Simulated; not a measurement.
This session for a breakdown of dispersion, smearing and cutoff terms of ZnSn2N2, space group P-4m2 with the program, Python API holds a mistake.

Typed at the interpreter:
```pycon
>>> import warnings
>>> import dft as az
>>> warnings.simplefilter('ignore', az.DeckWarning)
>>> structure = (
...     az.Lattice.of((3.352326, 0.0, 0.0), (0.0, 3.352326, 0.0), (0.0, 0.0, 8.064209))
...     .atom('Zn', (0.0, 0.0, 0.0))
...     .atom('Sn', (0.5, 0.5, 0.694173))
...     .atom('Sn', (0.5, 0.5, 0.305827))
...     .atom('N', (0.5, 0.0, 0.14581))
...     .atom('N', (0.0, 0.5, 0.85419))
... )
>>> len(structure.resolved().sites)
5
>>> base = (
...     structure.calculation()
...     .occupations('fixed')
...     .scf(algorithm='direct_min')
...     .kpoints(7, 7, 3, center='monkhorst-pack')
... )
>>> with_term = base.functional('revpbe', dispersion='d3bj').basis(340).cutoff_correction(490).run().report
RunWarning: iter 1: σ=0 fill of 25 bands saw a band overlap (occupied 9.3771 eV > unoccupied 8.1739 eV) — on an unconverged iterate often a transient of an unconverged empty band; one that stands at the close is told there (band_overlap_at_count); if the run [...]
RunWarning: the bands overlap at the fill by count (25 filled at each k-point of a channel): the highest filled level, 9.465396 eV at k-index 0, stands 1.3346 eV over the lowest empty one, 8.130813 eV at k-index 18, so that a fill of the lowest levels lies [...]
>>> without = base.functional('revpbe').basis(340).run().report
>>> finer = base.functional('revpbe').basis(490).run().report
RunWarning: iter 1: σ=0 fill of 25 bands saw a band overlap (occupied 9.3511 eV > unoccupied 8.1722 eV) — on an unconverged iterate often a transient of an unconverged empty band; one that stands at the close is told there (band_overlap_at_count); if the run [...]
RunWarning: the bands overlap at the fill by count (25 filled at each k-point of a channel): the highest filled level, 9.455901 eV at k-index 0, stands 1.3276 eV over the lowest empty one, 8.128282 eV at k-index 18, so that a fill of the lowest levels lies [...]
>>> removed = az.free_energy_without(with_term, az.EnergyTerm.DISPERSION)
>>> print(f'dispersion term            {with_term["components"]["e_disp"]:.5f} eV')
dispersion term            -2.58092 eV
>>> print(f'F less dispersion          {removed:.5f} eV, run without it {without["free_energy_ev"]:.5f} eV')
F less dispersion          -16152.00577 eV, run without it -16152.00577 eV
>>> print(f'F less smearing term       {az.free_energy_without(without, az.EnergyTerm.SMEARING):.5f} eV')
F less smearing term       -16152.00577 eV
>>> print(f'estimated gain to 490 eV   {with_term["cutoff_correction"]["energy_ev"]:.5f} eV, found {finer["free_energy_ev"] - without["free_energy_ev"]:.5f} eV')
estimated gain to 490 eV   -0.20306 eV, found -0.20291 eV
```

The session ran to its end, but the result can't be trusted. Why?

The fault: fixed occupations, though the bands overlap at this level of theory. The correction:

```diff
--- before
+++ after
@@
     structure.calculation()
-    .occupations('fixed')
+    .occupations('fermi_dirac', width=0.05)
     .scf(algorithm='direct_min')
```

At the Python prompt:
```pycon
[earlier lines as before]
>>> base = (
...     structure.calculation()
...     .occupations('fermi_dirac', width=0.05)
...     .scf(algorithm='direct_min')
...     .kpoints(7, 7, 3, center='monkhorst-pack')
... )
>>> with_term = base.functional('revpbe', dispersion='d3bj').basis(340).cutoff_correction(490).run().report
>>> without = base.functional('revpbe').basis(340).run().report
>>> finer = base.functional('revpbe').basis(490).run().report
>>> removed = az.free_energy_without(with_term, az.EnergyTerm.DISPERSION)
>>> print(f'dispersion term            {with_term["components"]["e_disp"]:.5f} eV')
dispersion term            -2.58092 eV
>>> print(f'F less dispersion          {removed:.5f} eV, run without it {without["free_energy_ev"]:.5f} eV')
F less dispersion          -16152.14575 eV, run without it -16152.14575 eV
>>> print(f'F less smearing term       {az.free_energy_without(without, az.EnergyTerm.SMEARING):.5f} eV')
F less smearing term       -16152.13280 eV
>>> print(f'estimated gain to 490 eV   {with_term["cutoff_correction"]["energy_ev"]:.5f} eV, found {finer["free_energy_ev"] - without["free_energy_ev"]:.5f} eV')
estimated gain to 490 eV   -0.20238 eV, found -0.20226 eV
```

The settings weren't tested for convergence. The cutoff lies under the one recommended for these potentials in some of the runs. Dispersion corrections can be off by several per cent in the lattices of metals, and by several GPa in the pressure at a fixed cell. The mesh is modest for a metal, so energies can be off by several to tens of meV an atom and pressures by half a GPa or more; differences at equal mesh fare better. This cell is a computed structure, which may not be the phase found in nature. The script silences the warnings on its input, which a real study should read. Wall time of the script: 36 s on 1 thread of Arm Neoverse V2, with other jobs on the host, peak memory 0.47 GiB.
